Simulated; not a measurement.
# F2H6N2OSi2: one molecule under many settings, part 2 of 2

Gaussian basis; the settings change from run to run. Earlier steps stand in the parts before.

**6. r2SCANh/def2-TZVP**

Set apart from the defaults: charge +1, multiplicity 2, atoms shaken by 0.08 Å, a point charge of 2.00 e beside it, D3(BJ) with three-body dispersion, relativity set to none.

Contents of in.yaml:

```yaml
crystal:
  periodic: [false, false, false]
  atoms:
    - {symbol: N, position_ang: [-0.094187, -1.514750, 2.096689]}
    - {symbol: Si, position_ang: [0.704658, -1.037584, 0.810308]}
    - {symbol: F, position_ang: [1.231932, -2.152172, -0.171338]}
    - {symbol: O, position_ang: [-0.032423, 0.048830, -0.176844]}
    - {symbol: Si, position_ang: [-0.280232, 0.747676, -1.390935]}
    - {symbol: N, position_ang: [-1.200109, 1.994373, -0.983755]}
    - {symbol: F, position_ang: [1.147289, 1.438731, -1.766847]}
    - {symbol: H, position_ang: [-1.046011, -1.760971, 1.977668]}
    - {symbol: H, position_ang: [0.316109, -2.129999, 2.913648]}
    - {symbol: H, position_ang: [2.224375, -0.455206, 1.326082]}
    - {symbol: H, position_ang: [-0.659016, -0.063838, -2.560692]}
    - {symbol: H, position_ang: [-1.245371, 2.509551, -0.171884]}
    - {symbol: H, position_ang: [-1.563605, 2.555578, -1.941635]}
basis:
  gaussian: {orbitals: def2-TZVP, point_charges: [{charge: 2.00, position_ang: [5.792, -0.842, -0.516]}]}
total_charge: 1
magnetization: {spin_polarized: true, initial_magnetization: 1}
hamiltonian: {xc: {name: r2SCANh}, dispersion: d3bjatm, pseudopotentials: {relativity: none}}
```

Started as:

```console
$ dft run in.yaml --threads 2 --pin off --events-out ev --progress --plain --max-ram 32768MiB --backend cpu
```

Log, cut to the lines that bear on the results:

```text
Functional definition: r2SCANh
  name "r2SCANh"
  cite "Bursch, Neugebauer, Ehlert & Grimme, J. Chem. Phys. 156, 134105 (2022) doi:10.1063/5.0086040"
  cite "Furness, Kaplan, Ning, Perdew & Sun, J. Phys. Chem. Lett. 11, 8208 (2020) doi:10.1021/acs.jpclett.0c02405"
  cite "Furness, Kaplan, Ning, Perdew & Sun, J. Phys. Chem. Lett. 11, 9248 (2020) doi:10.1021/acs.jpclett.0c03077"
  parent r2scan
[...]
1541 factors; their error is unknown
[...]
mean field -26304.92112984 eV, -966.6880214057 hartree, gradient 7.2e-5 eV, S^2 0.756877; 4 other end points of the search recorded, 0 dependent functions left out
reference -26304.92114328 eV, -966.6880218996 hartree; 37, 36 occupied and 228, 229 virtual orbitals, 1541 factors
Total energy: -26305.01124919 eV, -966.6913332307 hartree
```

Wall time 93 s (2 threads, shared host); peak memory 1.2 GiB.

⟨S²⟩ 0.757.

**7. PBE/cc-pVTZ-DK**

Options: multiplicity 3, restricted open-shell orbitals, D3(BJ) with three-body dispersion.

Contents of in.yaml:

```yaml
crystal:
  periodic: [false, false, false]
  atoms:
    - {symbol: N, position_ang: [-0.039094, -1.598760, 2.109700]}
    - {symbol: Si, position_ang: [0.915010, -1.097172, 0.808667]}
    - {symbol: F, position_ang: [1.298331, -2.270361, -0.207359]}
    - {symbol: O, position_ang: [0.046422, -0.016956, -0.032788]}
    - {symbol: Si, position_ang: [-0.144430, 0.835642, -1.398820]}
    - {symbol: N, position_ang: [-1.288130, 2.037705, -1.080109]}
    - {symbol: F, position_ang: [1.298392, 1.398906, -1.794535]}
    - {symbol: H, position_ang: [-1.032940, -1.725373, 2.011917]}
    - {symbol: H, position_ang: [0.342168, -2.157934, 2.854152]}
    - {symbol: H, position_ang: [2.197506, -0.559112, 1.294390]}
    - {symbol: H, position_ang: [-0.575154, 0.012059, -2.541808]}
    - {symbol: H, position_ang: [-1.320014, 2.507169, -0.190220]}
    - {symbol: H, position_ang: [-1.677767, 2.599287, -1.818389]}
basis:
  gaussian: {orbitals: cc-pVTZ-DK}
magnetization: {spin_polarized: false, initial_magnetization: 2}
hamiltonian: {xc: {name: PBE}, dispersion: d3bjatm}
```

The command is unchanged.

Log, cut to the lines that bear on the results:

```text
Functional definition: PBE
  name "PBE"
  cite "Perdew, Burke & Ernzerhof, Phys. Rev. Lett. 77, 3865 (1996) doi:10.1103/PhysRevLett.77.3865"
  parent pbe
[...]
1713 factors; their error is unknown
[...]
mean field -26341.81234731 eV, -968.0437486420 hartree, gradient 3.9e-6 eV, S^2 2.000000; 9 other end points of the search recorded, 0 dependent functions left out
reference -26341.81240055 eV, -968.0437505983 hartree; 38, 36 occupied and 264, 266 virtual orbitals, 1713 factors
Total energy: -26342.09276127 eV, -968.0540536648 hartree
Relativity: scalar
```

Run time: 2.9 min. Hardware: 2 threads, shared host; peak memory 1.3 GiB.

**8. B2GP-PLYP/def2-TZVPD**

Edit in.yaml of step 7 so:

```diff
@@ -17,4 +17,4 @@
 basis:
-  gaussian: {orbitals: cc-pVTZ-DK}
-magnetization: {spin_polarized: false, initial_magnetization: 2}
-hamiltonian: {xc: {name: PBE}, dispersion: d3bjatm}
+  gaussian: {orbitals: def2-TZVPD}
+hamiltonian: {xc: {name: B2GP-PLYP}}
+output: {forces: true}
```

Started as:

```console
$ dft run in.yaml --threads 2 --pin off --events-out ev --progress --plain --max-ram 32768MiB --backend cuda --devices 0, --max-vram 18GiB
```

Log, cut to the lines that bear on the results:

```text
Functional definition: B2GP-PLYP
  name "B2GP-PLYP"
  cite "Karton, Tarnopolsky, Lamère, Schatz & Martin, J. Phys. Chem. A 112, 12868 (2008) doi:10.1021/jp801805p"
  cite "Becke, Phys. Rev. A 38, 3098 (1988) doi:10.1103/PhysRevA.38.3098"
  cite "Lee, Yang & Parr, Phys. Rev. B 37, 785 (1988) doi:10.1103/PhysRevB.37.785"
[...]
2207 factors; integrals over basis functions are off by at most 1.2e-3 eV
[...]
mean field -26295.69620061 eV, -966.3490115092 hartree, gradient 2.8e-6 eV, S^2 0.000000; 0 other end points of the search recorded, 0 dependent functions left out
15 core orbitals not correlated: weight in the atoms' cores, before any rotation towards them, 1.000 or more for the frozen orbitals, at most 0.000 for the correlated occupied ones
reference -26295.69636640 eV, -966.3490176022 hartree; 22, 22 occupied and 297, 297 virtual orbitals, 2207 factors
[...]
Atom 3 at     0.046422    -0.016956    -0.032788 Å, force     0.003469    -0.000911    -0.002872 eV/Å
Atom 4 at    -0.144430     0.835642    -1.398820 Å, force    -0.028170    -0.164836    -0.149744 eV/Å
Atom 5 at    -1.288130     2.037705    -1.080109 Å, force    -0.023371     0.064975     0.002076 eV/Å
Atom 6 at     1.298392     1.398906    -1.794535 Å, force     0.007999     0.010300    -0.006378 eV/Å
Atom 7 at    -1.032940    -1.725373     2.011917 Å, force     0.032620    -0.004124     0.028167 eV/Å
Atom 8 at     0.342168    -2.157934     2.854152 Å, force    -0.033858     0.011980    -0.008452 eV/Å
Atom 9 at     2.197506    -0.559112     1.294390 Å, force    -0.158314    -0.073355    -0.057669 eV/Å
Atom 10 at    -0.575154     0.012059    -2.541808 Å, force     0.053825     0.108432     0.138191 eV/Å
Atom 11 at    -1.320014     2.507169    -0.190220 Å, force    -0.018331    -0.000476    -0.039127 eV/Å
Atom 12 at    -1.677767     2.599287    -1.818389 Å, force    -0.002693     0.000135     0.036850 eV/Å
Dipole moment:    -0.468597     0.156404     0.361956 e Å
```

Run time: 13 s. Hardware: 1 × H100 (card shared with other runs) with 2 threads, shared host; peak host memory 2 GiB.

Largest force 0.224 eV/Å, dipole 2.94 D.

**9. r2SCAN0/aug-cc-pVTZ**

This run has charge +1, multiplicity 2, restricted open-shell orbitals.

Edit in.yaml of step 8 so:

```diff
@@ -17,4 +17,5 @@
 basis:
-  gaussian: {orbitals: def2-TZVPD}
-hamiltonian: {xc: {name: B2GP-PLYP}}
-output: {forces: true}
+  gaussian: {orbitals: aug-cc-pVTZ}
+total_charge: 1
+magnetization: {spin_polarized: false, initial_magnetization: 1}
+hamiltonian: {xc: {name: r2SCAN0}}
```

Same command.

Log, cut to the lines that bear on the results:

```text
Functional definition: r2SCAN0
  name "r2SCAN0"
  cite "Bursch, Neugebauer, Ehlert & Grimme, J. Chem. Phys. 156, 134105 (2022) doi:10.1063/5.0086040"
  cite "Furness, Kaplan, Ning, Perdew & Sun, J. Phys. Chem. Lett. 11, 8208 (2020) doi:10.1021/acs.jpclett.0c02405"
  cite "Furness, Kaplan, Ning, Perdew & Sun, J. Phys. Chem. Lett. 11, 9248 (2020) doi:10.1021/acs.jpclett.0c03077"
  parent r2scan
[...]
2143 factors; their error is unknown
[...]
mean field -26309.54462812 eV, -966.8579318335 hartree, gradient 1.7e-5 eV, S^2 0.750000; 4 other end points of the search recorded, 0 dependent functions left out
reference -26309.54464868 eV, -966.8579325892 hartree; 37, 36 occupied and 431, 432 virtual orbitals, 2143 factors
Total energy: -26309.54464868 eV, -966.8579325892 hartree
```

Wall time 17 s (1 × H100 (card shared with other runs) with 2 threads, shared host); peak host memory 1.2 GiB.

**10. B2GP-PLYP/def2-TZVP**

Set apart from the defaults: the search for lower states set to light.

Edit in.yaml of step 9 so:

```diff
@@ -17,5 +17,4 @@
 basis:
-  gaussian: {orbitals: aug-cc-pVTZ}
-total_charge: 1
-magnetization: {spin_polarized: false, initial_magnetization: 1}
-hamiltonian: {xc: {name: r2SCAN0}}
+  gaussian: {orbitals: def2-TZVP}
+hamiltonian: {xc: {name: B2GP-PLYP}}
+scf: {lower_state_search: light}
```

Started as:

```console
$ dft run in.yaml --threads 2 --pin off --events-out ev --progress --plain --max-ram 32768MiB --backend cpu
```

Log, cut to the lines that bear on the results:

```text
Functional definition: B2GP-PLYP
  name "B2GP-PLYP"
  cite "Karton, Tarnopolsky, Lamère, Schatz & Martin, J. Phys. Chem. A 112, 12868 (2008) doi:10.1021/jp801805p"
  cite "Becke, Phys. Rev. A 38, 3098 (1988) doi:10.1103/PhysRevA.38.3098"
  cite "Lee, Yang & Parr, Phys. Rev. B 37, 785 (1988) doi:10.1103/PhysRevB.37.785"
[...]
1744 factors; integrals over basis functions are off by at most 1.4e-3 eV
[...]
mean field -26295.61334690 eV, -966.3459666915 hartree, gradient 9.4e-6 eV, S^2 0.000000; 0 other end points of the search recorded, 0 dependent functions left out
15 core orbitals not correlated: weight in the atoms' cores, before any rotation towards them, 1.000 or more for the frozen orbitals, at most 0.000 for the correlated occupied ones
reference -26295.61349128 eV, -966.3459719976 hartree; 22, 22 occupied and 228, 228 virtual orbitals, 1744 factors
second order -42.34182775 eV of doubles, -0.00000000 eV of singles
Total energy: -26310.85654927 eV, -966.9061440466 hartree
```

It took 26 s on 2 threads, shared host; peak memory 0.8 GiB.

**11. The runs in one table**

```
               level  charge  multiplicity              geometry  functions  energy (eV)     time
  B97M-V/aug-pcseg-2       0             1               relaxed        468   -26320.431     13 s
      PBE0/6-31++G**       0             1                shaken        177   -26297.398     19 s
      RPA/cc-pVTZ-DK       0             1                scaled        302   -26338.656     35 s
  revPBE/def2-mTZVPP       0             1               relaxed        204   -26319.974      6 s
   r2SCANh/def2-TZVP       1             2  shaken, point charge        265   -26305.011     93 s
      PBE/cc-pVTZ-DK       0             3               relaxed        302   -26342.093  2.9 min
B2GP-PLYP/def2-TZVPD       0             1               relaxed        334   -26311.077     13 s
 r2SCAN0/aug-cc-pVTZ       1             2               relaxed        468   -26309.545     17 s
 B2GP-PLYP/def2-TZVP       0             1               relaxed        265   -26310.857     26 s
```

**12. Summary of results**

This closing draws on all 2 parts.

| quantity | value |
| --- | --- |
| runs | 9 |
| quickest | revPBE/def2-mTZVPP, 6 s |
| slowest | PBE/cc-pVTZ-DK, 2.9 min |
| spread of total energies, same state and geometry | 9.6 eV |
| dipole, same state and geometry | 2.94 to 3.04 D |

**Reading.** Run time spans a factor of 28, from revPBE/def2-mTZVPP to PBE/cc-pVTZ-DK. The jobs differ in tasks and options as well as level. Total energies at one charge and spin differ by 10 eV between levels, so only differences within one level mean anything. At the PBE0-D4/def2-TZVP geometry and in the same state, runs without warnings or point charges leave forces up to 0.29 eV/Å (B97M-V/aug-pcseg-2).

Hardware for the timed runs behind this: 2 threads (processor not recorded), plus one NVIDIA H100 GPU for 3 of the runs. Some GPUs were shared, and the program was a development build.
